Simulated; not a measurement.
# BH₃Br (doublet): PBE, r2SCAN, PBE0 over a scan of the distance Br1–H2 along a hydrogen transfer, cc-pVDZ, part 2 of 3

Gaussian basis; cc-pVDZ, all electrons in the functionals. Earlier steps stand in the parts before.

## Step 15: r2SCAN, 1.566 Å

Contents of in.yaml:

```yaml
crystal:
  periodic: [false, false, false]
  atoms:
    - {symbol: Br, position_ang: [-0.428717, 0.000000, 0.000000]}
    - {symbol: H, position_ang: [1.137283, 0.000000, 0.000000]}
    - {symbol: B, position_ang: [2.501283, 0.000000, 0.000000]}
    - {symbol: H, position_ang: [3.010356, 0.000000, 1.077008]}
    - {symbol: H, position_ang: [3.010356, 0.000000, -1.077008]}
basis:
  gaussian: {orbitals: cc-pVDZ}
magnetization: {spin_polarized: true, initial_magnetization: 1}
hamiltonian: {xc: {name: r2SCAN}}
```

Started as:

```console
$ dft run in.yaml --threads 1 --pin off --events-out ev --progress --plain --max-ram 2393MiB
```

Standard output, cut to the lines that bear on the results:

```text
Functional definition: r2SCAN
  name "r2SCAN"
  cite "Furness, Kaplan, Ning, Perdew & Sun, J. Phys. Chem. Lett. 11, 8208 (2020) doi:10.1021/acs.jpclett.0c02405"
  cite "Furness, Kaplan, Ning, Perdew & Sun, J. Phys. Chem. Lett. 11, 9248 (2020) doi:10.1021/acs.jpclett.0c03077"
  parent r2scan
[...]
688 factors; their error is unknown
[...]
mean field -70766.97037391 eV, -2600.6381936658 hartree, gradient 3.3e-5 eV, S^2 0.754871; 0 other end points of the search recorded, 0 dependent functions left out
reference -70766.97038264 eV, -2600.6381939867 hartree; 22, 21 occupied and 34, 35 virtual orbitals, 688 factors
Total energy: -70766.97038264 eV, -2600.6381939867 hartree
```

Run time: 1.9 s. Hardware: 1 thread of Intel Xeon 6975P-C, shared host.

From the report: ⟨S²⟩ of the determinant 0.755 (pure doublet: 0.75).

From 1.421 Å: -7.8 kcal/mol.

## Step 16: r2SCAN, 1.615 Å

Contents of in.yaml:

```yaml
crystal:
  periodic: [false, false, false]
  atoms:
    - {symbol: Br, position_ang: [-0.429244, 0.000000, 0.000000]}
    - {symbol: H, position_ang: [1.185756, 0.000000, 0.000000]}
    - {symbol: B, position_ang: [2.500756, 0.000000, 0.000000]}
    - {symbol: H, position_ang: [3.009829, 0.000000, 1.077008]}
    - {symbol: H, position_ang: [3.009829, 0.000000, -1.077008]}
basis:
  gaussian: {orbitals: cc-pVDZ}
magnetization: {spin_polarized: true, initial_magnetization: 1}
hamiltonian: {xc: {name: r2SCAN}}
output: {forces: true}
```

Same command.

Standard output:

```text
Functional definition: r2SCAN
  name "r2SCAN"
  cite "Furness, Kaplan, Ning, Perdew & Sun, J. Phys. Chem. Lett. 11, 8208 (2020) doi:10.1021/acs.jpclett.0c02405"
  cite "Furness, Kaplan, Ning, Perdew & Sun, J. Phys. Chem. Lett. 11, 9248 (2020) doi:10.1021/acs.jpclett.0c03077"
  parent r2scan
  parameter k0 = 0.174
  parameter k1 = 0.065
  parameter a1 = 4.9479
  exchange = r2scan_x(k0 = k0, k1 = k1, a1 = a1)
  correlation = r2scan_c
688 factors; their error is unknown
mean field evaluation 1: about -70766.4122 eV, gradient 8.4e0 eV
mean field evaluation 2: about -70766.4691 eV, gradient 8.4e0 eV
mean field evaluation 4: about -70767.0612 eV, gradient 4.7e-1 eV
mean field evaluation 8: about -70767.0347 eV, gradient 1.5e-2 eV
mean field evaluation 16: about -70767.0347 eV, gradient 3.5e-5 eV
mean field -70767.03470668 eV, -2600.6405578517 hartree, gradient 3.5e-5 eV, S^2 0.754607; 0 other end points of the search recorded, 0 dependent functions left out
the calculation of the forces begins
reference -70767.03471539 eV, -2600.6405581717 hartree; 22, 21 occupied and 34, 35 virtual orbitals, 688 factors
Total energy: -70767.03471539 eV, -2600.6405581717 hartree
Atom 0 at    -0.429244     0.000000     0.000000 Å, force    -1.655629     0.000000     0.000000 eV/Å
Atom 1 at     1.185756     0.000000     0.000000 Å, force     1.049854    -0.000000    -0.000000 eV/Å
Atom 2 at     2.500756     0.000000     0.000000 Å, force     0.394095     0.000000    -0.000000 eV/Å
Atom 3 at     3.009829     0.000000     1.077008 Å, force     0.105840    -0.000000     0.179598 eV/Å
Atom 4 at     3.009829     0.000000    -1.077008 Å, force     0.105840    -0.000000    -0.179598 eV/Å
Dipole moment:     0.521214    -0.000000     0.000000 e Å
```

Wall time 2.3 s (1 thread of Intel Xeon 6975P-C, shared host).

From the report: ⟨S²⟩ of the determinant 0.755 (pure doublet: 0.75).

From 1.421 Å: -9.2 kcal/mol.

## Step 17: r2SCAN, 1.663 Å

Contents of in.yaml:

```yaml
crystal:
  periodic: [false, false, false]
  atoms:
    - {symbol: Br, position_ang: [-0.429760, 0.000000, 0.000000]}
    - {symbol: H, position_ang: [1.233240, 0.000000, 0.000000]}
    - {symbol: B, position_ang: [2.500240, 0.000000, 0.000000]}
    - {symbol: H, position_ang: [3.009313, 0.000000, 1.077008]}
    - {symbol: H, position_ang: [3.009313, 0.000000, -1.077008]}
basis:
  gaussian: {orbitals: cc-pVDZ}
magnetization: {spin_polarized: true, initial_magnetization: 1}
hamiltonian: {xc: {name: r2SCAN}}
output: {forces: true}
```

Same command.

Standard output:

```text
Functional definition: r2SCAN
  name "r2SCAN"
  cite "Furness, Kaplan, Ning, Perdew & Sun, J. Phys. Chem. Lett. 11, 8208 (2020) doi:10.1021/acs.jpclett.0c02405"
  cite "Furness, Kaplan, Ning, Perdew & Sun, J. Phys. Chem. Lett. 11, 9248 (2020) doi:10.1021/acs.jpclett.0c03077"
  parent r2scan
  parameter k0 = 0.174
  parameter k1 = 0.065
  parameter a1 = 4.9479
  exchange = r2scan_x(k0 = k0, k1 = k1, a1 = a1)
  correlation = r2scan_c
688 factors; their error is unknown
mean field evaluation 1: about -70766.3841 eV, gradient 8.8e0 eV
mean field evaluation 2: about -70766.3693 eV, gradient 9.3e0 eV
mean field evaluation 4: about -70767.0968 eV, gradient 4.5e-1 eV
mean field evaluation 8: about -70767.0707 eV, gradient 9.9e-3 eV
mean field -70767.07067181 eV, -2600.6418795455 hartree, gradient 3.9e-5 eV, S^2 0.754320; 0 other end points of the search recorded, 0 dependent functions left out
the calculation of the forces begins
reference -70767.07068049 eV, -2600.6418798647 hartree; 22, 21 occupied and 34, 35 virtual orbitals, 688 factors
Total energy: -70767.07068049 eV, -2600.6418798647 hartree
Atom 0 at    -0.429760     0.000000     0.000000 Å, force    -1.418707    -0.000000     0.000000 eV/Å
Atom 1 at     1.233240     0.000000     0.000000 Å, force     0.420843     0.000000     0.000000 eV/Å
Atom 2 at     2.500240     0.000000     0.000000 Å, force     0.731936     0.000000    -0.000000 eV/Å
Atom 3 at     3.009313     0.000000     1.077008 Å, force     0.132964    -0.000000     0.166541 eV/Å
Atom 4 at     3.009313     0.000000    -1.077008 Å, force     0.132964    -0.000000    -0.166541 eV/Å
Dipole moment:     0.508025    -0.000000     0.000000 e Å
```

It took 2.1 s on 1 thread of Intel Xeon 6975P-C, shared host.

From the report: ⟨S²⟩ of the determinant 0.754 (pure doublet: 0.75).

From 1.421 Å: -10.1 kcal/mol.

## Step 18: r2SCAN, 1.712 Å

Contents of in.yaml:

```yaml
crystal:
  periodic: [false, false, false]
  atoms:
    - {symbol: Br, position_ang: [-0.430287, 0.000000, 0.000000]}
    - {symbol: H, position_ang: [1.281713, 0.000000, 0.000000]}
    - {symbol: B, position_ang: [2.499713, 0.000000, 0.000000]}
    - {symbol: H, position_ang: [3.008786, 0.000000, 1.077008]}
    - {symbol: H, position_ang: [3.008786, 0.000000, -1.077008]}
basis:
  gaussian: {orbitals: cc-pVDZ}
magnetization: {spin_polarized: true, initial_magnetization: 1}
hamiltonian: {xc: {name: r2SCAN}}
output: {forces: true}
```

The command is unchanged.

Standard output:

```text
Functional definition: r2SCAN
  name "r2SCAN"
  cite "Furness, Kaplan, Ning, Perdew & Sun, J. Phys. Chem. Lett. 11, 8208 (2020) doi:10.1021/acs.jpclett.0c02405"
  cite "Furness, Kaplan, Ning, Perdew & Sun, J. Phys. Chem. Lett. 11, 9248 (2020) doi:10.1021/acs.jpclett.0c03077"
  parent r2scan
  parameter k0 = 0.174
  parameter k1 = 0.065
  parameter a1 = 4.9479
  exchange = r2scan_x(k0 = k0, k1 = k1, a1 = a1)
  correlation = r2scan_c
688 factors; their error is unknown
mean field evaluation 1: about -70766.3025 eV, gradient 9.3e0 eV
mean field evaluation 2: about -70766.1982 eV, gradient 1.0e1 eV
mean field evaluation 4: about -70767.0974 eV, gradient 4.4e-1 eV
mean field evaluation 8: about -70767.0715 eV, gradient 6.8e-3 eV
mean field -70767.07149194 eV, -2600.6419096851 hartree, gradient 5.1e-5 eV, S^2 0.754019; 0 other end points of the search recorded, 0 dependent functions left out
the calculation of the forces begins
reference -70767.07150061 eV, -2600.6419100036 hartree; 22, 21 occupied and 34, 35 virtual orbitals, 688 factors
Total energy: -70767.07150061 eV, -2600.6419100036 hartree
Atom 0 at    -0.430287     0.000000     0.000000 Å, force    -1.221553    -0.000000     0.000000 eV/Å
Atom 1 at     1.281713     0.000000     0.000000 Å, force    -0.428136     0.000000     0.000000 eV/Å
Atom 2 at     2.499713     0.000000     0.000000 Å, force     1.318038    -0.000000    -0.000000 eV/Å
Atom 3 at     3.008786     0.000000     1.077008 Å, force     0.165825     0.000000     0.152574 eV/Å
Atom 4 at     3.008786     0.000000    -1.077008 Å, force     0.165825     0.000000    -0.152574 eV/Å
Dipole moment:     0.486832    -0.000000     0.000000 e Å
```

It took 1.9 s on 1 thread of Intel Xeon 6975P-C, shared host.

From the report: ⟨S²⟩ of the determinant 0.754 (pure doublet: 0.75).

From 1.421 Å: -10.1 kcal/mol.

## Step 19: r2SCAN, 1.760 Å

Contents of in.yaml:

```yaml
crystal:
  periodic: [false, false, false]
  atoms:
    - {symbol: Br, position_ang: [-0.430803, 0.000000, 0.000000]}
    - {symbol: H, position_ang: [1.329197, 0.000000, 0.000000]}
    - {symbol: B, position_ang: [2.499197, 0.000000, 0.000000]}
    - {symbol: H, position_ang: [3.008270, 0.000000, 1.077008]}
    - {symbol: H, position_ang: [3.008270, 0.000000, -1.077008]}
basis:
  gaussian: {orbitals: cc-pVDZ}
magnetization: {spin_polarized: true, initial_magnetization: 1}
hamiltonian: {xc: {name: r2SCAN}}
output: {forces: true}
```

Same command.

Standard output:

```text
Functional definition: r2SCAN
  name "r2SCAN"
  cite "Furness, Kaplan, Ning, Perdew & Sun, J. Phys. Chem. Lett. 11, 8208 (2020) doi:10.1021/acs.jpclett.0c02405"
  cite "Furness, Kaplan, Ning, Perdew & Sun, J. Phys. Chem. Lett. 11, 9248 (2020) doi:10.1021/acs.jpclett.0c03077"
  parent r2scan
  parameter k0 = 0.174
  parameter k1 = 0.065
  parameter a1 = 4.9479
  exchange = r2scan_x(k0 = k0, k1 = k1, a1 = a1)
  correlation = r2scan_c
688 factors; their error is unknown
mean field evaluation 1: about -70766.1592 eV, gradient 9.9e0 eV
mean field evaluation 2: about -70765.9459 eV, gradient 1.1e1 eV
mean field evaluation 4: about -70767.0516 eV, gradient 4.4e-1 eV
mean field evaluation 8: about -70767.0257 eV, gradient 9.0e-3 eV
mean field evaluation 16: about -70764.7929 eV, gradient 7.3e0 eV
mean field -70767.02573403 eV, -2600.6402281127 hartree, gradient 4.3e-5 eV, S^2 0.753731; 0 other end points of the search recorded, 0 dependent functions left out
the calculation of the forces begins
reference -70767.02574268 eV, -2600.6402284308 hartree; 22, 21 occupied and 34, 35 virtual orbitals, 688 factors
Total energy: -70767.02574268 eV, -2600.6402284308 hartree
Atom 0 at    -0.430803     0.000000     0.000000 Å, force    -1.058318    -0.000000    -0.000000 eV/Å
Atom 1 at     1.329197     0.000000     0.000000 Å, force    -1.527311    -0.000000    -0.000000 eV/Å
Atom 2 at     2.499197     0.000000     0.000000 Å, force     2.181868    -0.000000    -0.000000 eV/Å
Atom 3 at     3.008270     0.000000     1.077008 Å, force     0.201880     0.000000     0.138451 eV/Å
Atom 4 at     3.008270     0.000000    -1.077008 Å, force     0.201880     0.000000    -0.138451 eV/Å
Dipole moment:     0.459715    -0.000000     0.000000 e Å
```

Wall time 1.8 s (1 thread of Intel Xeon 6975P-C, shared host).

From the report: ⟨S²⟩ of the determinant 0.754 (pure doublet: 0.75).

From 1.421 Å: -9.0 kcal/mol.

## Step 20: PBE0, 1.321 Å

Contents of in.yaml:

```yaml
crystal:
  periodic: [false, false, false]
  atoms:
    - {symbol: Br, position_ang: [-0.426083, 0.000000, 0.000000]}
    - {symbol: H, position_ang: [0.894917, 0.000000, 0.000000]}
    - {symbol: B, position_ang: [2.503917, 0.000000, 0.000000]}
    - {symbol: H, position_ang: [3.012991, 0.000000, 1.077008]}
    - {symbol: H, position_ang: [3.012991, 0.000000, -1.077008]}
basis:
  gaussian: {orbitals: cc-pVDZ}
magnetization: {spin_polarized: true, initial_magnetization: 1}
hamiltonian: {xc: {name: PBE0}}
output: {orbitals: {seedname: orbitals}}
```

The command is unchanged.

Standard output, cut to the lines that bear on the results:

```text
Functional definition: PBE0
  name "PBE0"
  cite "Adamo & Barone, J. Chem. Phys. 110, 6158 (1999) doi:10.1063/1.478522"
  cite "Perdew, Burke & Ernzerhof, Phys. Rev. Lett. 77, 3865 (1996) doi:10.1103/PhysRevLett.77.3865"
  parent pbe
[...]
577 factors; integrals over basis functions are off by at most 1.3e-3 eV
[...]
mean field -70757.91905765 eV, -2600.3055639286 hartree, gradient 5.3e-5 eV, S^2 0.753608; 1 other end points of the search recorded, 0 dependent functions left out
reference -70757.91907811 eV, -2600.3055646806 hartree; 22, 21 occupied and 34, 35 virtual orbitals, 577 factors
Total energy: -70757.91907811 eV, -2600.3055646806 hartree
```

Wall time 1.2 s (1 thread of Intel Xeon 6975P-C, shared host).

From the report: ⟨S²⟩ of the determinant 0.754 (pure doublet: 0.75).

The fields below are evaluated on a grid from the run's orbitals.

Frontier orbitals at PBE0/cc-pVDZ (alpha spin), with the share of their density that lies nearest to each atom:

```
orbital  energy (eV)                          lies on
 HOMO-1        -8.31                 Br1 91 %; H2 8 %
   HOMO        -6.37       B3 42 %; Br1 27 %; H2 13 %
   LUMO        -2.85  B3 62 %; H4, H5 about 15 % each
```

ELF in a plane through or near 5 of the atoms.

Values, 10 rows by 14 columns:
```
0.00 0.00 0.00 0.00 0.00 0.00 0.00 0.00 0.00 0.00 0.00 0.00 0.00 0.00
0.00 0.00 0.00 0.00 0.00 0.00 0.00 0.00 0.01 0.01 0.00 0.00 0.00 0.00
0.00 0.00 0.11 0.36 0.35 0.08 0.00 0.15 0.94 0.96 0.38 0.00 0.00 0.00
0.00 0.06 0.50 0.82 0.79 0.33 0.03 0.56 1.00 1.00 0.85 0.04 0.00 0.00
0.00 0.14 0.71 0.50 0.41 0.71 0.46 0.75 0.77 0.97 0.53 0.04 0.00 0.00
0.00 0.15 0.71 0.47 0.47 0.82 0.78 0.59 0.47 0.65 0.23 0.03 0.00 0.00
0.00 0.10 0.61 0.86 0.81 0.47 0.11 0.65 1.00 1.00 0.82 0.05 0.00 0.00
0.00 0.01 0.27 0.59 0.57 0.19 0.01 0.33 0.99 1.00 0.68 0.01 0.00 0.00
0.00 0.00 0.01 0.05 0.05 0.01 0.00 0.02 0.38 0.40 0.04 0.00 0.00 0.00
0.00 0.00 0.00 0.00 0.00 0.00 0.00 0.00 0.00 0.00 0.00 0.00 0.00 0.00
```
The map spans 9.7 Å across and 7.4 Å up, centred on the molecule. Atoms in the plane (x, y in Å): Br1 (-2.2, 0.0), H2 (-0.9, 0.0), B3 (0.7, 0.0), H4 (1.2, -1.1), H5 (1.2, 1.1).

On the surface of density 0.002 e/bohr³ the electrostatic potential runs from -0.64 V near Br1 to 2.23 V near B3.

The spin density lies nearest to B3 46 %; Br1 24 %; H2 14 %; H4, H5 about 8 % each.

## Step 21: PBE0, 1.421 Å

Contents of in.yaml:

```yaml
crystal:
  periodic: [false, false, false]
  atoms:
    - {symbol: Br, position_ang: [-0.427154, 0.000000, 0.000000]}
    - {symbol: H, position_ang: [0.993446, 0.000000, 0.000000]}
    - {symbol: B, position_ang: [2.502846, 0.000000, 0.000000]}
    - {symbol: H, position_ang: [3.011920, 0.000000, 1.077008]}
    - {symbol: H, position_ang: [3.011920, 0.000000, -1.077008]}
basis:
  gaussian: {orbitals: cc-pVDZ}
magnetization: {spin_polarized: true, initial_magnetization: 1}
hamiltonian: {xc: {name: PBE0}}
output: {forces: true, orbitals: {seedname: orbitals}}
```

The command is unchanged.

Standard output:

```text
Functional definition: PBE0
  name "PBE0"
  cite "Adamo & Barone, J. Chem. Phys. 110, 6158 (1999) doi:10.1063/1.478522"
  cite "Perdew, Burke & Ernzerhof, Phys. Rev. Lett. 77, 3865 (1996) doi:10.1103/PhysRevLett.77.3865"
  parent pbe
  parameter a = 0.25
  parameter kappa = 0.804
  parameter beta = 0.06672455060314922
  exchange = (1 - a)*pbe_x(kappa = kappa, mu = beta*pi^2/3) + a*exact_x
  correlation = pbe_c(beta = beta)
578 factors; integrals over basis functions are off by at most 1.1e-3 eV
mean field evaluation 1: about -70758.0109 eV, gradient 5.7e0 eV
mean field evaluation 2: about -70758.2471 eV, gradient 2.6e0 eV
mean field evaluation 4: about -70758.2921 eV, gradient 7.4e-1 eV
mean field evaluation 8: about -70758.3538 eV, gradient 2.1e-2 eV
mean field evaluation 16: about -70758.3538 eV, gradient 5.5e-5 eV
mean field -70758.35379672 eV, -2600.3215402946 hartree, gradient 5.5e-5 eV, S^2 0.754496; 1 other end points of the search recorded, 0 dependent functions left out
the calculation of the forces begins
reference -70758.35381707 eV, -2600.3215410424 hartree; 22, 21 occupied and 34, 35 virtual orbitals, 578 factors
Total energy: -70758.35381707 eV, -2600.3215410424 hartree
Atom 0 at    -0.427154     0.000000     0.000000 Å, force    -3.814495    -0.000000     0.000000 eV/Å
Atom 1 at     0.993446     0.000000     0.000000 Å, force     3.310769     0.000000    -0.000000 eV/Å
Atom 2 at     2.502846     0.000000     0.000000 Å, force     0.345508     0.000000    -0.000000 eV/Å
Atom 3 at     3.011920     0.000000     1.077008 Å, force     0.079109     0.000000     0.243732 eV/Å
Atom 4 at     3.011920     0.000000    -1.077008 Å, force     0.079109     0.000000    -0.243732 eV/Å
Dipole moment:     0.490974    -0.000000     0.000000 e Å
```

Wall time 1.7 s (1 thread of Intel Xeon 6975P-C, shared host).

From the report: ⟨S²⟩ of the determinant 0.754 (pure doublet: 0.75).

## Step 22: PBE0, 1.469 Å

Contents of in.yaml:

```yaml
crystal:
  periodic: [false, false, false]
  atoms:
    - {symbol: Br, position_ang: [-0.427674, 0.000000, 0.000000]}
    - {symbol: H, position_ang: [1.041326, 0.000000, 0.000000]}
    - {symbol: B, position_ang: [2.502326, 0.000000, 0.000000]}
    - {symbol: H, position_ang: [3.011399, 0.000000, 1.077008]}
    - {symbol: H, position_ang: [3.011399, 0.000000, -1.077008]}
basis:
  gaussian: {orbitals: cc-pVDZ}
magnetization: {spin_polarized: true, initial_magnetization: 1}
hamiltonian: {xc: {name: PBE0}}
output: {orbitals: {seedname: orbitals}}
```

Same command.

Standard output, cut to the lines that bear on the results:

```text
Functional definition: PBE0
  name "PBE0"
  cite "Adamo & Barone, J. Chem. Phys. 110, 6158 (1999) doi:10.1063/1.478522"
  cite "Perdew, Burke & Ernzerhof, Phys. Rev. Lett. 77, 3865 (1996) doi:10.1103/PhysRevLett.77.3865"
  parent pbe
[...]
576 factors; integrals over basis functions are off by at most 1.3e-3 eV
[...]
mean field -70758.49668467 eV, -2600.3267913300 hartree, gradient 5.9e-5 eV, S^2 0.754797; 1 other end points of the search recorded, 0 dependent functions left out
reference -70758.49670497 eV, -2600.3267920759 hartree; 22, 21 occupied and 34, 35 virtual orbitals, 576 factors
Total energy: -70758.49670497 eV, -2600.3267920759 hartree
```

It took 1.3 s on 1 thread of Intel Xeon 6975P-C, shared host.

From the report: ⟨S²⟩ of the determinant 0.755 (pure doublet: 0.75).

From 1.421 Å: -3.3 kcal/mol.

The fields below are evaluated on a grid from the run's orbitals.

Frontier orbitals at PBE0/cc-pVDZ (alpha spin), with the share of their density that lies nearest to each atom:

| orbital | energy (eV) | lies on |
| --- | --- | --- |
| HOMO | -6.63 | Br1 39 %; B3 25 %; H2 23 % |
| LUMO | -2.94 | B3 57 %; H4, H5 about 15 % each; H2 11 % |

ELF in a plane through or near 5 of the atoms.

Values, 10 rows by 14 columns:
```
0.00 0.00 0.00 0.00 0.00 0.00 0.00 0.00 0.00 0.00 0.00 0.00 0.00 0.00
0.00 0.00 0.00 0.00 0.00 0.00 0.00 0.00 0.01 0.01 0.00 0.00 0.00 0.00
0.00 0.00 0.11 0.35 0.35 0.09 0.00 0.17 0.97 0.97 0.32 0.00 0.00 0.00
0.00 0.07 0.49 0.82 0.79 0.35 0.04 0.57 1.00 1.00 0.85 0.02 0.00 0.00
0.00 0.15 0.70 0.48 0.42 0.65 0.66 0.71 0.80 0.97 0.49 0.03 0.00 0.00
0.00 0.17 0.71 0.49 0.45 0.72 0.95 0.55 0.41 0.64 0.19 0.02 0.00 0.00
0.00 0.11 0.61 0.86 0.82 0.46 0.15 0.63 1.00 1.00 0.81 0.03 0.00 0.00
0.00 0.01 0.27 0.58 0.57 0.20 0.01 0.36 1.00 1.00 0.64 0.01 0.00 0.00
0.00 0.00 0.01 0.05 0.05 0.01 0.00 0.03 0.43 0.39 0.03 0.00 0.00 0.00
0.00 0.00 0.00 0.00 0.00 0.00 0.00 0.00 0.00 0.00 0.00 0.00 0.00 0.00
```
The map spans 9.7 Å across and 7.4 Å up, centred on the molecule. Atoms in the plane (x, y in Å): Br1 (-2.3, 0.0), H2 (-0.8, 0.0), B3 (0.7, 0.0), H4 (1.2, -1.1), H5 (1.2, 1.1).

On the surface of density 0.002 e/bohr³ the electrostatic potential runs from -0.72 V near Br1 to 2.37 V near B3.

The spin density lies nearest to Br1 36 %; B3 28 %; H2 24 %; H4, H5 about 6 % each.

## Step 23: PBE0, 1.518 Å

Contents of in.yaml:

```yaml
crystal:
  periodic: [false, false, false]
  atoms:
    - {symbol: Br, position_ang: [-0.428201, 0.000000, 0.000000]}
    - {symbol: H, position_ang: [1.089799, 0.000000, 0.000000]}
    - {symbol: B, position_ang: [2.501799, 0.000000, 0.000000]}
    - {symbol: H, position_ang: [3.010872, 0.000000, 1.077008]}
    - {symbol: H, position_ang: [3.010872, 0.000000, -1.077008]}
basis:
  gaussian: {orbitals: cc-pVDZ}
magnetization: {spin_polarized: true, initial_magnetization: 1}
hamiltonian: {xc: {name: PBE0}}
output: {forces: true, orbitals: {seedname: orbitals}}
```

The command is unchanged.

Standard output:

```text
Functional definition: PBE0
  name "PBE0"
  cite "Adamo & Barone, J. Chem. Phys. 110, 6158 (1999) doi:10.1063/1.478522"
  cite "Perdew, Burke & Ernzerhof, Phys. Rev. Lett. 77, 3865 (1996) doi:10.1103/PhysRevLett.77.3865"
  parent pbe
  parameter a = 0.25
  parameter kappa = 0.804
  parameter beta = 0.06672455060314922
  exchange = (1 - a)*pbe_x(kappa = kappa, mu = beta*pi^2/3) + a*exact_x
  correlation = pbe_c(beta = beta)
576 factors; integrals over basis functions are off by at most 1.2e-3 eV
mean field evaluation 1: about -70758.2742 eV, gradient 5.7e0 eV
mean field evaluation 2: about -70758.4980 eV, gradient 2.7e0 eV
mean field evaluation 4: about -70758.5475 eV, gradient 8.4e-1 eV
mean field evaluation 8: about -70758.6121 eV, gradient 1.8e-2 eV
mean field evaluation 16: about -70758.6121 eV, gradient 6.4e-5 eV
mean field -70758.61210300 eV, -2600.3310328755 hartree, gradient 6.4e-5 eV, S^2 0.754920; 0 other end points of the search recorded, 0 dependent functions left out
the calculation of the forces begins
reference -70758.61212325 eV, -2600.3310336193 hartree; 22, 21 occupied and 34, 35 virtual orbitals, 576 factors
Total energy: -70758.61212325 eV, -2600.3310336193 hartree
Atom 0 at    -0.428201     0.000000     0.000000 Å, force    -2.410810    -0.000000    -0.000000 eV/Å
Atom 1 at     1.089799     0.000000     0.000000 Å, force     2.099284     0.000000     0.000000 eV/Å
Atom 2 at     2.501799     0.000000     0.000000 Å, force     0.125425     0.000000    -0.000000 eV/Å
Atom 3 at     3.010872     0.000000     1.077008 Å, force     0.093051    -0.000000     0.220050 eV/Å
Atom 4 at     3.010872     0.000000    -1.077008 Å, force     0.093051    -0.000000    -0.220050 eV/Å
Dipole moment:     0.520240     0.000000     0.000000 e Å
```

Wall time 1.5 s (1 thread of Intel Xeon 6975P-C, shared host).

From the report: ⟨S²⟩ of the determinant 0.755 (pure doublet: 0.75).

From 1.421 Å: -6.0 kcal/mol.

(Part 2 of 3 ends here.)
